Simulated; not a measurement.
**Sb: response to strain**

Aim: deform Sb (equal xx and yy strain of +1 %) and compute stress, forces and field gradients with LAPW, PAW and all-electron datasets made for the crystal.

Computed with an electronic-structure code (DFT PBEsol, scalar-relativistic, unless a step's input says otherwise).

## Step 1: The structure to begin with

Symmetry: R-3m, No. 166, trigonal system. Conventional cell: a = 4.301 Å, b = 4.301 Å, c = 11.232 Å, α = 90.00°, β = 90.00°, γ = 120.00°. Sb (site symmetry 3m) is surrounded by 3 Sb at 2.90 Å.

Coordinates:

```xyz
2
Lattice="2.1506 1.2416 3.7440 -2.1506 1.2416 3.7440 0.0000 -2.4833 3.7440" Properties=species:S:1:pos:R:3 pbc="T T T"
Sb    0.0000    0.0000    2.6242
Sb    0.0000    0.0000    8.6078
```

Atoms are numbered in the order of the input: Sb1, Sb2.

## Step 2: After the deformation

Space group R-3m before, R-3m after.

## Step 3: LAPW, all electrons

The input, input.yaml:

```yaml
crystal:
  lattice:
    - [2.1721063353, 1.2540661774, 3.744]
    - [-2.1721063353, 1.2540661774, 3.744]
    - [0.0, -2.5081323547, 3.744]
  atoms:
    - { symbol: Sb, position: [0.23364, 0.23364, 0.23364] }
    - { symbol: Sb, position: [0.76636, 0.76636, 0.76636] }
kpoints:
  mp_grid: { grid: [9, 9, 9] }
  band_path:
    path:
      - [0.0, 0.0, 0.0]
      - [0.5, 0.5, 0.5]
      - [0.7585374026, 0.2414625974, 0.5]
      - [0.5, -0.2414625974, 0.2414625974]
      - [0.5, 0.0, 0.0]
      - [0.0, 0.0, 0.0]
      - [0.3707312987, -0.3707312987, 0.0]
      - [0.6292687013, 0.0, 0.3707312987]
      - [0.5, 0.0, 0.5]
    npoints: 5
scf:
  occupations: { method: fermi_dirac, width: 0.05 }
hamiltonian:
  xc: pbesol
  pseudopotentials: { kind: all_electron, lapw: { basis_error: 0.0005 } }
output:
  forces: true
  stress: true
  eigenvalues: true
```

Launch:

```sh
$ dft run input.yaml --threads 1 --pin off --max-ram 3072MiB --backend cpu --events-out ev --progress --plain --runs-dir out
```

The log of the run, cut to the lines that bear on the results:

```text
LAPW: plane waves up to 8.019 Å⁻¹, error target 5.0e-4 eV per atom; small_component_spin mean_spin; Sb in spheres of 1.462 Å, 23 of its electrons in bands, Dirac shells []
[...]
Pseudopotentials: kind: all_electron
Pseudopotential: Sb, LAPW, valence charge 23, Koelling and Harmon's equation, gaussian nucleus
Functional definition: PBEsol
[...]
Crystal: 2 atoms, lattice volume = 61.191 Å³
Basis set: ecut = 245.0057944676757 eV, 543 PW (Γ), exchange–correlation at level 2
Bands: 28, of which v1, the nominal top of the filled ones, is band 23 counted from 1 (22 counted from 0)
Symmetry: 12 space group operations
Space group: R-3m (ITA 166), of the structure as read, at distance tolerance 3.9e-5 Å
k-points: 85 of 729
[...]
SCF iter   1: F=—  HF=-352583.641893 eV  |F-HF|=—  |Δ(HF+E_count)|=         —  Δρ=1.20e-2  dr2=6.79e-2  ethr=1.46e-4  ⟨swp⟩=3.0  Hψ=15812  notcnv=0
[...]
the basis was enlarged: its passes take 332.6 KiB over the memory plan, 1 of 1 planned eigensolver slots
[...]
SCF iter   6: F=-352583.627432 eV  HF=-352583.627432 eV  |F-HF|=2.62e-9  |Δ(HF+E_count)|=   1.13e-6  Δρ=6.09e-6  dr2=2.90e-8  ethr=4.26e-9  ⟨swp⟩=2.6  Hψ=7109  notcnv=0
[...]
NSCF: frozen V_eff on 41 k-points
SCF converged after 6 iterations
Free energy (F): -352583.627432 eV
[...]
E sigma→0 (E₀):  -352583.626705 eV
Entropy (-TS):   -0.001454 eV (-0.727 meV/atom)
Fermi energy:    12.288658 eV
[...]
--- Forces (eV/Å), atoms counted from 1 ---
  atom   1  Sb     0.00000000     0.00000000     0.05900793
  atom   2  Sb    -0.00000000    -0.00000000    -0.05900793
[...]
--- Stress (GPa, compression-positive) ---
       -0.821306      -0.000000      -0.000000
       -0.000000      -0.821306       0.000000
       -0.000000       0.000000      -0.686536
  P = ⅓ Tr σ = -0.7764 GPa (-7.764 kbar)
--- Band table (eV; the first three rows and the last of 85) ---
[...]
```

Run time: 51 s. Hardware: 1 thread of Arm Neoverse N1, shared host; peak memory 0.44 GiB.

Result: pressure -0.78 GPa; no gap; largest force 0.059 eV/Å.

## Step 4: Frozen-core PAW

The input, input.yaml:

```yaml
crystal:
  lattice:
    - [2.1721063353, 1.2540661774, 3.744]
    - [-2.1721063353, 1.2540661774, 3.744]
    - [0.0, -2.5081323547, 3.744]
  atoms:
    - { symbol: Sb, position: [0.23364, 0.23364, 0.23364] }
    - { symbol: Sb, position: [0.76636, 0.76636, 0.76636] }
kpoints:
  mp_grid: { grid: [9, 9, 9] }
scf:
  occupations: { method: fermi_dirac, width: 0.05 }
hamiltonian:
  xc: pbesol
  pseudopotentials: { kind: paw }
output:
  forces: true
  stress: true
  eigenvalues: true
  efg: { contact_densities: true }
```

Launch:

```sh
$ dft run input.yaml --threads 1 --pin off --max-ram 3072MiB --backend cpu --events-out ev --progress --plain --runs-dir out
```

The log of the run, cut to the lines that bear on the results:

```text
Sb: output.efg is read without spin–orbit coupling, which moves field gradients at and beside such atoms by some per cent and up to a factor of two; PAW files take it under magnetization.noncollinear and magnetization.spin_orbit
[...]
Pseudopotentials: kind: paw
Pseudopotential: Sb, paw, valence charge 15, recommended cutoff 420 eV (normal)
[... 1 set-up line as earlier in the session ...]
[...]
Crystal: 2 atoms, lattice volume = 61.191 Å³
Basis set: ecut = 420 eV, 1219 PW (Γ), exchange–correlation on 64×64×64 points (8 copies of the dense FFT grid, shifted against one another)
Bands: 19, of which v1, the nominal top of the filled ones, is band 15 counted from 1 (14 counted from 0)
[... 2 set-up lines as earlier in the session ...]
k-points: 85 of 729
[...]
  atom   1  Sb     0.00000000     0.00000000     0.05911421
  atom   2  Sb     0.00000000    -0.00000000    -0.05911421
[...]
--- Stress (GPa, compression-positive) ---
       -0.832674      -0.000000      -0.000000
       -0.000000      -0.832674       0.000000
       -0.000000       0.000000      -0.696509
  P = ⅓ Tr σ = -0.7873 GPa (-7.873 kbar)
--- PAW observables at the nuclei: V_zz in 10²¹ V/m², potentials from the cell's mean, atoms counted from 1 ---
  atom   1  Sb V_zz =    -4.979705   η = 0.0000   by run symmetry: allowed
            electrostatic potential = -8409.330770 V   contact ρ = 1348194.315222 e/Å³
  atom   2  Sb V_zz =    -4.979705   η = 0.0000   by run symmetry: allowed
            electrostatic potential = -8409.330770 V   contact ρ = 1348194.315222 e/Å³
--- Band table (eV; the first three rows and the last of 85) ---
  k-point 0: bands = ["-19.6140", "-19.6140", "-19.5292", "-19.5292", "-19.5043", "-19.4206", "-19.4206", "-19.4148", "-19.3431", "-19.3431", "-2.8942", "4.8345", "7.7890", "7.9337", "7.9337", "11.8209", "12.4181", "12.4181", "14.8089"]
[...]
```

It took 11 s on 1 thread of Arm Neoverse N1, shared host; peak memory 0.4 GiB.

In short: pressure -0.79 GPa; largest force 0.059 eV/Å; Vzz Sb1 -4.98 (η = 0.00) (10²¹ V/m²).

## Step 5: Datasets made for this crystal

input.yaml, as its differences from that of step 4:

```diff
@@ -14,3 +14,3 @@
   xc: pbesol
-  pseudopotentials: { kind: paw }
+  pseudopotentials: { kind: all_electron, datasets: crystal }
 output:
```

Launch:

```sh
$ dft run input.yaml --threads 1 --pin off --max-ram 3072MiB --backend cpu --events-out ev --progress --plain --runs-dir out
```

The log of the run, cut to the lines that bear on the results:

```text
[...]
Sb: output.efg is read without spin–orbit coupling, which moves field gradients at and beside such atoms by some per cent and up to a factor of two; PAW files take it under magnetization.noncollinear and magnetization.spin_orbit
[...]
[... 1 set-up line as earlier in the session ...]
Pseudopotential: Sb, paw, valence charge 15, recommended cutoff 140 eV (normal), Koelling and Harmon's equation, gaussian nucleus
[... 1 set-up line as earlier in the session ...]
[...]
Crystal: 2 atoms, lattice volume = 61.191 Å³
Basis set: ecut = 140 eV, 247 PW (Γ), exchange–correlation on 40×40×40 points (8 copies of the dense FFT grid, shifted against one another)
Bands: 9, of which v1, the nominal top of the filled ones, is band 5 counted from 1 (4 counted from 0)
[... 2 set-up lines as earlier in the session ...]
k-points: 85 of 729
[...]
--- Forces (eV/Å), atoms counted from 1 ---
  atom   1  Sb     0.00000000     0.00000000     0.05915958
  atom   2  Sb     0.00000000    -0.00000000    -0.05915958
[...]
--- Stress (GPa, compression-positive) ---
       -0.822479      -0.000000      -0.000000
       -0.000000      -0.822479       0.000000
       -0.000000       0.000000      -0.687950
  P = ⅓ Tr σ = -0.7776 GPa (-7.776 kbar)
  It holds what live shells' own plane waves past their cutoff add
--- PAW observables at the nuclei: V_zz in 10²¹ V/m², potentials from the cell's mean, atoms counted from 1 ---
  atom   1  Sb V_zz =    -5.008815   η = 0.0000   by run symmetry: allowed
            electrostatic potential = -8407.373152 V   contact ρ = 1348065.834889 e/Å³
  atom   2  Sb V_zz =    -5.008815   η = 0.0000   by run symmetry: allowed
            electrostatic potential = -8407.373152 V   contact ρ = 1348065.834889 e/Å³
--- Band table (eV; the first three rows and the last of 85) ---
  k-point 0: bands = ["-0.2885", "7.4418", "10.3923", "10.5376", "10.5376", "14.4251", "15.0221", "15.0221"]
[...]
```

It took 8.9 s on 1 thread of Arm Neoverse N1, shared host; peak memory 0.38 GiB.

In short: pressure -0.78 GPa; largest force 0.059 eV/Å; Vzz Sb1 -5.01 (η = 0.00) (10²¹ V/m²).

## Step 6: Side by side

Stress (GPa, compression positive):

| method | xx | yy | zz | yz | xz | xy |
| --- | --- | --- | --- | --- | --- | --- |
| LAPW | -0.82 | -0.82 | -0.69 | 0.00 | 0.00 | 0.00 |
| PAW | -0.83 | -0.83 | -0.70 | 0.00 | 0.00 | 0.00 |
| crystal datasets | -0.82 | -0.82 | -0.69 | 0.00 | 0.00 | 0.00 |

Forces (eV/Å):

| atom | LAPW x | LAPW y | LAPW z | PAW x | PAW y | PAW z | crystal datasets x | crystal datasets y | crystal datasets z |
| --- | --- | --- | --- | --- | --- | --- | --- | --- | --- |
| Sb1 | 0.000 | 0.000 | 0.059 | 0.000 | 0.000 | 0.059 | 0.000 | 0.000 | 0.059 |
| Sb2 | 0.000 | 0.000 | -0.059 | 0.000 | 0.000 | -0.059 | 0.000 | 0.000 | -0.059 |

```
          method  pressure (GPa)  largest force (eV/Å)  Vzz Sb1 (10²¹ V/m²)  SCF cycles, all passes
            LAPW           -0.78                 0.059                    –                       6
             PAW           -0.79                 0.059                -4.98                       6
crystal datasets           -0.78                 0.059                -5.01                       7
```

## Step 7: What came out

| quantity | value |
| --- | --- |
| pressure | LAPW -0.78, PAW -0.79, crystal datasets -0.78 GPa |
| largest shear or deviatoric stress (LAPW) | 0.09 GPa |

**Reading.** The largest part of the stress beyond the pressure is 0.09 GPa in size, in the zz component; the atoms are carried along and not relaxed. No run of the undeformed cell stands beside it, so the pressure holds what the given cell had before the change. PAW: stress within 0.01 GPa of LAPW, forces within 1 meV/Å. Crystal datasets: stress within 0.01 GPa of LAPW, forces within 1 meV/Å. Spin-orbit coupling is left out, though the cell holds Sb; in elements this heavy it can shift bands and gaps by tenths of an eV.
